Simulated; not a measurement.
**C4H12ClN2Sc: one molecule under many settings**

Aim: run C4H12ClN2Sc under a spread of inputs, and see what each costs and gives.

Computed with an electronic-structure code, Gaussian basis. Level: the settings change from run to run.

### Step 1. The geometry

The structure was relaxed beforehand with PBE0-D4 in a triple-zeta def2 set.

SMILES `C[N](C)[Sc]([Cl])[N](C)C`, 20 atoms, charge 0, spin multiplicity 1.

Atoms are counted from 1 here; the program's logs count them from 0.

Bond lengths: C1–N2 1.446 Å, C1–H9 1.100 Å, C1–H10 1.096 Å, C1–H11 1.100 Å, N2–C3 1.439 Å, N2–Sc4 1.972 Å, C3–H12 1.093 Å, C3–H13 1.101 Å, C3–H14 1.101 Å, Sc4–Cl5 2.350 Å, Sc4–N6 1.972 Å, N6–C7 1.446 Å, N6–C8 1.439 Å, C7–H15 1.100 Å, C7–H16 1.096 Å, C7–H17 1.100 Å, C8–H18 1.101 Å, C8–H19 1.101 Å and more. Angles: N2–C1–H9 111.8°, N2–C1–H10 111.1°, N2–C1–H11 111.8°, H9–C1–H10 107.4°, H9–C1–H11 107.2°, H10–C1–H11 107.4°, C1–N2–C3 111.6°, C1–N2–Sc4 117.5°, C3–N2–Sc4 130.9°, N2–C3–H12 111.3°, N2–C3–H13 111.8°, N2–C3–H14 111.8°, H12–C3–H13 107.4°, H12–C3–H14 107.4°, H13–C3–H14 107.0°, N2–Sc4–Cl5 119.8°, N2–Sc4–N6 120.3°, Cl5–Sc4–N6 119.8° and more.

### Step 2. wB97X/def2-SVP

This run has unrestricted orbitals.

in.yaml reads:

```yaml
crystal:
  periodic: [false, false, false]
  atoms:
    - {symbol: C, position_ang: [1.812767, -0.400628, -2.425535]}
    - {symbol: N, position_ang: [1.193102, -0.499786, -1.122307]}
    - {symbol: C, position_ang: [1.849129, -1.479566, -0.297621]}
    - {symbol: Sc, position_ang: [-0.350510, 0.671150, -0.757504]}
    - {symbol: Cl, position_ang: [-1.116991, 2.146920, -2.418153]}
    - {symbol: N, position_ang: [-1.253057, 0.612064, 0.994277]}
    - {symbol: C, position_ang: [-2.377655, 1.498965, 1.196647]}
    - {symbol: C, position_ang: [-0.989992, -0.184225, 2.163542]}
    - {symbol: H, position_ang: [2.870649, -0.106545, -2.353326]}
    - {symbol: H, position_ang: [1.306988, 0.347049, -3.046623]}
    - {symbol: H, position_ang: [1.777250, -1.357048, -2.968482]}
    - {symbol: H, position_ang: [1.376178, -1.550678, 0.685512]}
    - {symbol: H, position_ang: [2.909634, -1.233496, -0.135359]}
    - {symbol: H, position_ang: [1.817943, -2.482190, -0.750736]}
    - {symbol: H, position_ang: [-3.299907, 0.943593, 1.424272]}
    - {symbol: H, position_ang: [-2.570761, 2.101084, 0.301823]}
    - {symbol: H, position_ang: [-2.203283, 2.195779, 2.030226]}
    - {symbol: H, position_ang: [-0.758725, 0.440261, 3.039946]}
    - {symbol: H, position_ang: [-1.853643, -0.810515, 2.434535]}
    - {symbol: H, position_ang: [-0.139106, -0.852178, 2.004875]}
basis:
  gaussian: {orbitals: def2-SVP}
magnetization: {spin_polarized: true, initial_magnetization: 0}
hamiltonian: {xc: {name: wB97X}}
```

On the command line:

```console
dft run in.yaml --threads 4 --pin off --events-out ev --progress --plain --max-ram 46080MiB --backend cpu
```

What it wrote:

```text
Functional definition: wB97X
  name "wB97X"
  cite "Chai & Head-Gordon, J. Chem. Phys. 128, 084106 (2008) doi:10.1063/1.2834918"
  cite "Becke, J. Chem. Phys. 107, 8554 (1997) doi:10.1063/1.475007"
  parameter omega = 0.3/bohr
  parameter cx = 0.157706
  parameter cx1 = 0.726479
  parameter cx2 = 1.04760
  parameter cx3 = -5.70635
  parameter cx4 = 13.2794
  parameter css1 = -4.33879
  parameter css2 = 18.2308
  parameter css3 = -31.7430
  parameter css4 = 17.2901
  parameter cos1 = 2.37031
  parameter cos2 = -11.3995
  parameter cos3 = 6.58405
  parameter cos4 = -3.78132
  # The coefficients of nought are those of the uniform gas.
  exchange = spin_sum(e_x_unif_sr(omega)*poly(b97_u_x, 1 - cx, cx1, cx2, cx3, cx4)) + cx*exact_x_sr(omega)
      + exact_x_lr(omega)
  correlation = spin_sum(e_c_pw_same_spin*poly(b97_u_same, 1, css1, css2, css3, css4))
      + integral(e_c_pw_opposite_spin*poly(b97_u_opposite, 1, cos1, cos2, cos3, cos4))
2004 factors; integrals over basis functions are off by at most 1.4e-3 eV
513 factors; integrals over basis functions are off by at most 6.9e-6 eV
mean field evaluation 1: about -40525.9612 eV, gradient 4.5e1 eV
mean field evaluation 2: about -40513.2014 eV, gradient 7.4e1 eV
mean field evaluation 4: about -40536.0899 eV, gradient 1.9e0 eV
mean field evaluation 8: about -40536.3870 eV, gradient 1.7e-1 eV
mean field evaluation 16: about -40536.3874 eV, gradient 3.0e-4 eV
mean field -40536.38739658 eV, -1489.6847602743 hartree, gradient 5.4e-5 eV, S^2 0.000000; 0 other end points of the search recorded, 0 dependent functions left out
reference -40536.38731991 eV, -1489.6847574566 hartree; 44, 44 occupied and 149, 149 virtual orbitals, 2004 factors
Total energy: -40536.38731991 eV, -1489.6847574566 hartree
```

Run time: 39 s. Hardware: 4 threads of AMD EPYC 7R13, shared host; peak memory 1.5 GiB.

⟨S²⟩ 0.000.

### Step 3. B97M-V/cc-pVTZ

Options: atoms shaken by 0.15 Å, finite nuclei, high accuracy.

in.yaml reads:

```yaml
crystal:
  periodic: [false, false, false]
  atoms:
    - {symbol: C, position_ang: [1.754566, -0.476784, -2.367575]}
    - {symbol: N, position_ang: [1.154666, -0.701407, -1.230262]}
    - {symbol: C, position_ang: [1.839630, -1.820617, -0.083275]}
    - {symbol: Sc, position_ang: [-0.515158, 0.644692, -0.831428]}
    - {symbol: Cl, position_ang: [-0.819868, 1.923440, -2.431961]}
    - {symbol: N, position_ang: [-1.287352, 0.508008, 1.143364]}
    - {symbol: C, position_ang: [-2.560116, 1.412044, 1.354616]}
    - {symbol: C, position_ang: [-0.762397, -0.073380, 2.097919]}
    - {symbol: H, position_ang: [2.721799, -0.408904, -2.199468]}
    - {symbol: H, position_ang: [1.291825, 0.217409, -3.095054]}
    - {symbol: H, position_ang: [1.680192, -1.297259, -2.961083]}
    - {symbol: H, position_ang: [1.335103, -1.293839, 0.770865]}
    - {symbol: H, position_ang: [3.000894, -1.516233, -0.036561]}
    - {symbol: H, position_ang: [1.615963, -2.540446, -0.540860]}
    - {symbol: H, position_ang: [-3.168555, 0.844579, 1.471440]}
    - {symbol: H, position_ang: [-2.638614, 1.771842, 0.262572]}
    - {symbol: H, position_ang: [-2.184133, 2.032399, 2.024766]}
    - {symbol: H, position_ang: [-1.217010, 0.521250, 3.036947]}
    - {symbol: H, position_ang: [-1.901960, -0.914437, 2.309491]}
    - {symbol: H, position_ang: [0.139379, -0.904679, 1.955245]}
basis:
  gaussian: {orbitals: cc-pVTZ, nuclear_model: gaussian}
hamiltonian: {xc: {name: B97M-V}}
accuracy: high
```

On the command line:

```console
dft run in.yaml --threads 4 --pin off --events-out ev --progress --plain --max-ram 46080MiB --backend cuda --devices 0, --max-vram 37GiB
```

What it wrote, cut to the lines that bear on the results:

```text
Functional definition: B97M-V
  name "B97M-V"
  cite "Mardirossian & Head-Gordon, J. Chem. Phys. 142, 074111 (2015) doi:10.1063/1.4907719"
  cite "Becke, J. Chem. Phys. 107, 8554 (1997) doi:10.1063/1.475007"
  cite "Vydrov & Van Voorhis, J. Chem. Phys. 133, 244103 (2010) doi:10.1063/1.3521275"
  # Of w^i u^j: cxij and so on, Table III.
[...]
  gx(w, u) = cx00 + cx01*u + cx02*u^2 + (cx10 + cx11*u)*w
  gss(w, u) = css00 + css02*u^2 + css10*w + (css32*w^3 + css42*w^4)*u^2
  gos(w, u) = cos00 + cos01*u + cos03*u^3 + cos10*w + cos32*w^3*u^2
[...]
      + integral(e_c_pw_mod_opposite_spin*gos(b97_w_opposite, b97_u_opposite)) + vv10(b, c)
8420 factors; integrals over basis functions are off by at most 6.3e-8 eV
[...]
mean field -40534.13532262 eV, -1489.6019980827 hartree, gradient 2.0e-8 eV, S^2 0.000000; 0 other end points of the search recorded, 0 dependent functions left out
reference -40534.13533423 eV, -1489.6019985093 hartree; 44, 44 occupied and 406, 406 virtual orbitals, 8420 factors
Total energy: -40534.13533423 eV, -1489.6019985093 hartree
```

Wall time 34 s (1 × H100 (card shared with other runs) with 4 threads of AMD EPYC 7R13, shared host); peak host memory 2.5 GiB.

### Step 4. B2GP-PLYP/def2-mTZVP

in.yaml reads:

```yaml
crystal:
  periodic: [false, false, false]
  atoms:
    - {symbol: C, position_ang: [1.812767, -0.400628, -2.425535]}
    - {symbol: N, position_ang: [1.193102, -0.499786, -1.122307]}
    - {symbol: C, position_ang: [1.849129, -1.479566, -0.297621]}
    - {symbol: Sc, position_ang: [-0.350510, 0.671150, -0.757504]}
    - {symbol: Cl, position_ang: [-1.116991, 2.146920, -2.418153]}
    - {symbol: N, position_ang: [-1.253057, 0.612064, 0.994277]}
    - {symbol: C, position_ang: [-2.377655, 1.498965, 1.196647]}
    - {symbol: C, position_ang: [-0.989992, -0.184225, 2.163542]}
    - {symbol: H, position_ang: [2.870649, -0.106545, -2.353326]}
    - {symbol: H, position_ang: [1.306988, 0.347049, -3.046623]}
    - {symbol: H, position_ang: [1.777250, -1.357048, -2.968482]}
    - {symbol: H, position_ang: [1.376178, -1.550678, 0.685512]}
    - {symbol: H, position_ang: [2.909634, -1.233496, -0.135359]}
    - {symbol: H, position_ang: [1.817943, -2.482190, -0.750736]}
    - {symbol: H, position_ang: [-3.299907, 0.943593, 1.424272]}
    - {symbol: H, position_ang: [-2.570761, 2.101084, 0.301823]}
    - {symbol: H, position_ang: [-2.203283, 2.195779, 2.030226]}
    - {symbol: H, position_ang: [-0.758725, 0.440261, 3.039946]}
    - {symbol: H, position_ang: [-1.853643, -0.810515, 2.434535]}
    - {symbol: H, position_ang: [-0.139106, -0.852178, 2.004875]}
basis:
  gaussian: {orbitals: def2-mTZVP}
hamiltonian: {xc: {name: B2GP-PLYP}}
output: {forces: true}
```

On the command line:

```console
dft run in.yaml --threads 4 --pin off --events-out ev --progress --plain --max-ram 46080MiB --backend cpu
```

What it wrote, cut to the lines that bear on the results:

```text
Functional definition: B2GP-PLYP
  name "B2GP-PLYP"
  cite "Karton, Tarnopolsky, Lamère, Schatz & Martin, J. Phys. Chem. A 112, 12868 (2008) doi:10.1021/jp801805p"
  cite "Becke, Phys. Rev. A 38, 3098 (1988) doi:10.1103/PhysRevA.38.3098"
  cite "Lee, Yang & Parr, Phys. Rev. B 37, 785 (1988) doi:10.1103/PhysRevB.37.785"
[...]
2079 factors; integrals over basis functions are off by at most 1.3e-3 eV
[...]
mean field -40515.09155215 eV, -1488.9021524262 hartree, gradient 2.7e-6 eV, S^2 0.000000; 0 other end points of the search recorded, 0 dependent functions left out
16 core orbitals not correlated: weight in the atoms' cores, before any rotation towards them, 1.000 or more for the frozen orbitals, at most 0.000 for the correlated occupied ones
reference -40515.09174393 eV, -1488.9021594739 hartree; 28, 28 occupied and 161, 161 virtual orbitals, 2079 factors
[...]
Atom 10 at     1.777250    -1.357048    -2.968482 Å, force     0.000714     0.127059     0.083665 eV/Å
Atom 11 at     1.376178    -1.550678     0.685512 Å, force     0.069669     0.014125    -0.152062 eV/Å
Atom 12 at     2.909634    -1.233496    -0.135359 Å, force    -0.147735    -0.023343    -0.028484 eV/Å
Atom 13 at     1.817943    -2.482190    -0.750736 Å, force    -0.002657     0.142503     0.053340 eV/Å
Atom 14 at    -3.299907     0.943593     1.424272 Å, force     0.132873     0.067504    -0.031093 eV/Å
Atom 15 at    -2.570761     2.101084     0.301823 Å, force     0.021737    -0.088798     0.144231 eV/Å
Atom 16 at    -2.203283     2.195779     2.030226 Å, force    -0.015094    -0.101318    -0.112790 eV/Å
Atom 17 at    -0.758725     0.440261     3.039946 Å, force    -0.032546    -0.076106    -0.127904 eV/Å
Atom 18 at    -1.853643    -0.810515     2.434535 Å, force     0.113397     0.090334    -0.047437 eV/Å
Atom 19 at    -0.139106    -0.852178     2.004875 Å, force    -0.130619     0.104534     0.020218 eV/Å
Dipole moment:     0.223638    -0.431033     0.484671 e Å
```

It took 45 s on 4 threads of AMD EPYC 7R13, shared host; peak memory 0.86 GiB.

Largest force 0.539 eV/Å, dipole 3.30 D.

### Step 5. B2PLYP/x2c-TZVPPall

Options: unrestricted orbitals, density fitting with def2-universal-jkfit, a grid of angular degree 47.

in.yaml: that of step 4 with these lines changed.

```diff
@@ -24,4 +24,5 @@
 basis:
-  gaussian: {orbitals: def2-mTZVP}
-hamiltonian: {xc: {name: B2GP-PLYP}}
+  gaussian: {orbitals: x2c-TZVPPall, fitting: {mean_field: def2-universal-jkfit}, final_grid: {core_spheres: 20, valence_spheres: 16, degree: 47}}
+magnetization: {spin_polarized: true, initial_magnetization: 0}
+hamiltonian: {xc: {name: B2PLYP}}
 output: {forces: true}
```

On the command line:

```console
dft run in.yaml --threads 4 --pin off --events-out ev --progress --plain --max-ram 46080MiB --backend cuda --devices 0, --max-vram 37GiB
```

What it wrote, cut to the lines that bear on the results:

```text
Functional definition: B2PLYP
  name "B2PLYP"
  cite "Grimme, J. Chem. Phys. 124, 034108 (2006) doi:10.1063/1.2148954"
  cite "Becke, Phys. Rev. A 38, 3098 (1988) doi:10.1103/PhysRevA.38.3098"
  cite "Lee, Yang & Parr, Phys. Rev. B 37, 785 (1988) doi:10.1103/PhysRevB.37.785"
[...]
1062 factors; integrals over basis functions are off by at most 1.4e0 eV
[...]
mean field -40663.32241157 eV, -1494.3495360354 hartree, gradient 2.9e-6 eV, S^2 0.000000; 0 other end points of the search recorded, 0 dependent functions left out
16 core orbitals not correlated: weight in the atoms' cores, before any rotation towards them, 1.000 or more for the frozen orbitals, at most 0.000 for the correlated occupied ones
reference -40663.32265107 eV, -1494.3495448369 hartree; 28, 28 occupied and 416, 416 virtual orbitals, 1062 factors
second order -53.97040580 eV of doubles, -0.00000000 eV of singles
[...]
Atom 10 at     1.777250    -1.357048    -2.968482 Å, force     0.004506     0.094761     0.064284 eV/Å
Atom 11 at     1.376178    -1.550678     0.685512 Å, force     0.050577     0.010810    -0.111459 eV/Å
Atom 12 at     2.909634    -1.233496    -0.135359 Å, force    -0.109834    -0.023171    -0.023429 eV/Å
Atom 13 at     1.817943    -2.482190    -0.750736 Å, force     0.004022     0.106976     0.040794 eV/Å
Atom 14 at    -3.299907     0.943593     1.424272 Å, force     0.100686     0.051499    -0.019262 eV/Å
Atom 15 at    -2.570761     2.101084     0.301823 Å, force     0.024286    -0.073226     0.107484 eV/Å
Atom 16 at    -2.203283     2.195779     2.030226 Å, force    -0.013617    -0.078908    -0.082352 eV/Å
Atom 17 at    -0.758725     0.440261     3.039946 Å, force    -0.028876    -0.060273    -0.093270 eV/Å
Atom 18 at    -1.853643    -0.810515     2.434535 Å, force     0.085728     0.070396    -0.030120 eV/Å
Atom 19 at    -0.139106    -0.852178     2.004875 Å, force    -0.095636     0.076852     0.014224 eV/Å
Dipole moment:     0.211598    -0.407841     0.458586 e Å
```

It took 19 s on 1 × H100 (card shared with other runs) with 4 threads of AMD EPYC 7R13, shared host; peak host memory 2.3 GiB.

Largest force 0.485 eV/Å, dipole 3.12 D, ⟨S²⟩ 0.000.

### Step 6. r2SCAN0/aug-pcseg-2

Set apart from the defaults: finite nuclei.

in.yaml: that of step 5 with these lines changed.

```diff
@@ -24,5 +24,4 @@
 basis:
-  gaussian: {orbitals: x2c-TZVPPall, fitting: {mean_field: def2-universal-jkfit}, final_grid: {core_spheres: 20, valence_spheres: 16, degree: 47}}
-magnetization: {spin_polarized: true, initial_magnetization: 0}
-hamiltonian: {xc: {name: B2PLYP}}
+  gaussian: {orbitals: aug-pcseg-2, nuclear_model: gaussian}
+hamiltonian: {xc: {name: r2SCAN0}}
 output: {forces: true}
```

The command is unchanged.

What it wrote, cut to the lines that bear on the results:

```text
Functional definition: r2SCAN0
  name "r2SCAN0"
  cite "Bursch, Neugebauer, Ehlert & Grimme, J. Chem. Phys. 156, 134105 (2022) doi:10.1063/5.0086040"
  cite "Furness, Kaplan, Ning, Perdew & Sun, J. Phys. Chem. Lett. 11, 8208 (2020) doi:10.1021/acs.jpclett.0c02405"
  cite "Furness, Kaplan, Ning, Perdew & Sun, J. Phys. Chem. Lett. 11, 9248 (2020) doi:10.1021/acs.jpclett.0c03077"
  parent r2scan
[...]
2855 factors; their error is unknown
[...]
mean field -40546.23824470 eV, -1490.0467722653 hartree, gradient 6.9e-5 eV, S^2 0.000000; 0 other end points of the search recorded, 0 dependent functions left out
[...]
reference -40546.23827091 eV, -1490.0467732286 hartree; 44, 44 occupied and 639, 639 virtual orbitals, 2855 factors
Total energy: -40546.23827091 eV, -1490.0467732286 hartree
Atom 0 at     1.812767    -0.400628    -2.425535 Å, force     0.071935     0.000608    -0.128584 eV/Å
[...]
Atom 10 at     1.777250    -1.357048    -2.968482 Å, force     0.005178     0.168593     0.102743 eV/Å
Atom 11 at     1.376178    -1.550678     0.685512 Å, force     0.089836     0.014717    -0.189298 eV/Å
Atom 12 at     2.909634    -1.233496    -0.135359 Å, force    -0.189955    -0.040011    -0.034596 eV/Å
Atom 13 at     1.817943    -2.482190    -0.750736 Å, force     0.004417     0.182179     0.074985 eV/Å
Atom 14 at    -3.299907     0.943593     1.424272 Å, force     0.168854     0.094782    -0.039442 eV/Å
Atom 15 at    -2.570761     2.101084     0.301823 Å, force     0.037865    -0.112034     0.163124 eV/Å
Atom 16 at    -2.203283     2.195779     2.030226 Å, force    -0.027060    -0.128778    -0.147603 eV/Å
Atom 17 at    -0.758725     0.440261     3.039946 Å, force    -0.044590    -0.106511    -0.159917 eV/Å
Atom 18 at    -1.853643    -0.810515     2.434535 Å, force     0.150746     0.116365    -0.052138 eV/Å
Atom 19 at    -0.139106    -0.852178     2.004875 Å, force    -0.163709     0.129353     0.029119 eV/Å
Dipole moment:     0.214401    -0.413350     0.464715 e Å
```

Run time: 9.6 s. Hardware: 1 × H100 (card shared with other runs) with 4 threads of AMD EPYC 7R13, shared host; peak host memory 1.5 GiB.

Largest force 0.211 eV/Å, dipole 3.16 D.

### Step 7. r2SCAN/def2-TZVP

This run has a grid of angular degree 47, D3(BJ) dispersion, relativity set to scalar.

in.yaml: that of step 6 with these lines changed.

```diff
@@ -24,4 +24,4 @@
 basis:
-  gaussian: {orbitals: aug-pcseg-2, nuclear_model: gaussian}
-hamiltonian: {xc: {name: r2SCAN0}}
+  gaussian: {orbitals: def2-TZVP, final_grid: {core_spheres: 20, valence_spheres: 16, degree: 47}}
+hamiltonian: {xc: {name: r2SCAN}, dispersion: d3bj, pseudopotentials: {relativity: scalar}}
 output: {forces: true}
```

The command is unchanged.

What it wrote, cut to the lines that bear on the results:

```text
Warning: the engine holds no damping parameters fitted to this dispersion correction and functional, so the run takes those fitted to r2scan beside the three-body term, which d3bj leaves out (hamiltonian.dispersion, under Limitations)
Functional definition: r2SCAN
  name "r2SCAN"
  cite "Furness, Kaplan, Ning, Perdew & Sun, J. Phys. Chem. Lett. 11, 8208 (2020) doi:10.1021/acs.jpclett.0c02405"
  cite "Furness, Kaplan, Ning, Perdew & Sun, J. Phys. Chem. Lett. 11, 9248 (2020) doi:10.1021/acs.jpclett.0c03077"
  parent r2scan
[...]
2262 factors; their error is unknown
[...]
mean field -40667.11820680 eV, -1494.4890289372 hartree, gradient 5.4e-5 eV, S^2 0.000000; 0 other end points of the search recorded, 0 dependent functions left out
[...]
reference -40667.11822739 eV, -1494.4890296939 hartree; 44, 44 occupied and 296, 296 virtual orbitals, 2262 factors
Total energy: -40667.27675460 eV, -1494.4948554614 hartree
Relativity: scalar
[...]
Atom 9 at     1.306988     0.347049    -3.046623 Å, force    -0.007226     0.001918     0.009018 eV/Å
Atom 10 at     1.777250    -1.357048    -2.968482 Å, force     0.002985    -0.029638    -0.007354 eV/Å
Atom 11 at     1.376178    -1.550678     0.685512 Å, force    -0.005473     0.005832    -0.002247 eV/Å
Atom 12 at     2.909634    -1.233496    -0.135359 Å, force     0.029981     0.005373    -0.002836 eV/Å
Atom 13 at     1.817943    -2.482190    -0.750736 Å, force     0.003663    -0.024827    -0.017666 eV/Å
Atom 14 at    -3.299907     0.943593     1.424272 Å, force    -0.020252    -0.018913     0.012873 eV/Å
Atom 15 at    -2.570761     2.101084     0.301823 Å, force     0.009016    -0.005319    -0.005202 eV/Å
Atom 16 at    -2.203283     2.195779     2.030226 Å, force     0.006197     0.011372     0.027546 eV/Å
Atom 17 at    -0.758725     0.440261     3.039946 Å, force    -0.000903     0.019306     0.023639 eV/Å
Atom 18 at    -1.853643    -0.810515     2.434535 Å, force    -0.026908    -0.010665     0.009086 eV/Å
Atom 19 at    -0.139106    -0.852178     2.004875 Å, force     0.000456     0.003467    -0.007650 eV/Å
Dipole moment:     0.218590    -0.421352     0.473765 e Å
```

It took 7 s on 1 × H100 (card shared with other runs) with 4 threads of AMD EPYC 7R13, shared host; peak host memory 1 GiB.

Largest force 0.203 eV/Å, dipole 3.22 D.

### Step 8. revPBE/def2-SVP

This run has multiplicity 3.

in.yaml: that of step 7 with these lines changed.

```diff
@@ -24,4 +24,4 @@
 basis:
-  gaussian: {orbitals: def2-TZVP, final_grid: {core_spheres: 20, valence_spheres: 16, degree: 47}}
-hamiltonian: {xc: {name: r2SCAN}, dispersion: d3bj, pseudopotentials: {relativity: scalar}}
-output: {forces: true}
+  gaussian: {orbitals: def2-SVP}
+magnetization: {spin_polarized: true, initial_magnetization: 2}
+hamiltonian: {xc: {name: revPBE}}
```

On the command line:

```console
dft run in.yaml --threads 4 --pin off --events-out ev --progress --plain --max-ram 46080MiB --backend cpu
```

What it wrote, cut to the lines that bear on the results:

```text
Functional definition: revPBE
  name "revPBE"
  cite "Zhang & Yang, Phys. Rev. Lett. 80, 890 (1998) doi:10.1103/PhysRevLett.80.890"
  cite "Perdew, Burke & Ernzerhof, Phys. Rev. Lett. 77, 3865 (1996) doi:10.1103/PhysRevLett.77.3865"
[...]
2249 factors; their error is unknown
[...]
mean field -40528.26931713 eV, -1489.3864263568 hartree, gradient 3.4e-5 eV, S^2 2.003560; 4 other end points of the search recorded, 0 dependent functions left out
reference -40528.26946463 eV, -1489.3864317773 hartree; 45, 43 occupied and 148, 150 virtual orbitals, 2249 factors
Total energy: -40528.26946463 eV, -1489.3864317773 hartree
```

Run time: 30 s. Hardware: 4 threads of AMD EPYC 7R13, shared host; peak memory 0.53 GiB.

⟨S²⟩ 2.004.

(Part 1 of 2 ends here.)
